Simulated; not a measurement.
**CuNiO2 under changes of volume**

One of the cells (9.840 Å³/atom); the others are scaled copies at fixed shape and fractional positions:

```
Cu Ni O
1.0
     2.74639   -1.43237    0.00000
     2.74639    1.43237    0.00000
    -2.72488    0.00000    5.00280
Cu Ni O
1 1 2
Cartesian
  0.0000 0.0000 0.0000
  -1.3624 0.0000 2.5014
  0.3641 0.0000 3.6585
  2.4038 0.0000 1.3443
```

The cell comes from a database or a generator and needn't be the stable form of this composition.

| Item | Value |
| --- | --- |
| Program | unnamed code |
| Functional | PBEsol |
| Potentials or basis | built-in PAW |
| Cutoff | 420 eV (not typed: the program's choice for these potentials) |
| k mesh | 11 × 11 × 6 |
| Occupations | fermi-dirac, width 0.05 eV |
| Spin | collinear spin, ferromagnetic start |
| Starting moments | [0.6, 1.0, 0.0, 0.0] μB |

| volume (Å³/atom) | energy over the lowest point (meV/atom) | pressure (GPa) | largest force (eV/Å) |
| --- | --- | --- | --- |
| 9.250 | 0.00 | 0.4 | 0.577 |
| 9.446 | 2.15 | -3.8 | 0.550 |
| 9.643 | 9.14 | -7.5 | 0.528 |
| 9.840 | 20.46 | -10.8 | 0.509 |
| 10.037 | 35.60 | -13.7 | 0.494 |
| 10.234 | ? | ? | ? |
| 10.430 | 75.65 | -18.6 | 0.473 |

Task: What does the run at 10.234 Å³/atom give?

Result: Energy over the lowest point 54.14 meV/atom; pressure -16.3 GPa; largest force 0.482 eV/Å.

Worked out: A Birch-Murnaghan fit of order 3 (a polynomial in V^(-2/3)) to the other rows has its minimum at 9.27 Å³/atom with B0 = V·E''(V) = 206 GPa and B' = 4.5 at fixed shape and positions, which overstates the stiffness. It gives 54.17 meV/atom at 10.234 Å³/atom, against the run's 54.14, and -dE/dV = -16.4 GPa, against -16.3.

Energies are extrapolated to zero smearing.

Caveats: the PAW data sets come from PBE, with cores solved anew for the run's functional, which leaves a small shift of forces and pressure; the starting moments weren't kept.

Timing: 7 timed runs behind this (PBEsol single point; inputs of 4 atoms) needed 27 to 34 s of wall time each (median 30 s), on one thread of Intel Xeon at 2.3 GHz. Launch command: `dft run input.yaml --threads 1 --pin off --max-ram 3584MiB --backend cpu --events-out ev --progress --plain --runs-dir out`. The hosts were shared, so the times are rough. The program was a development build.
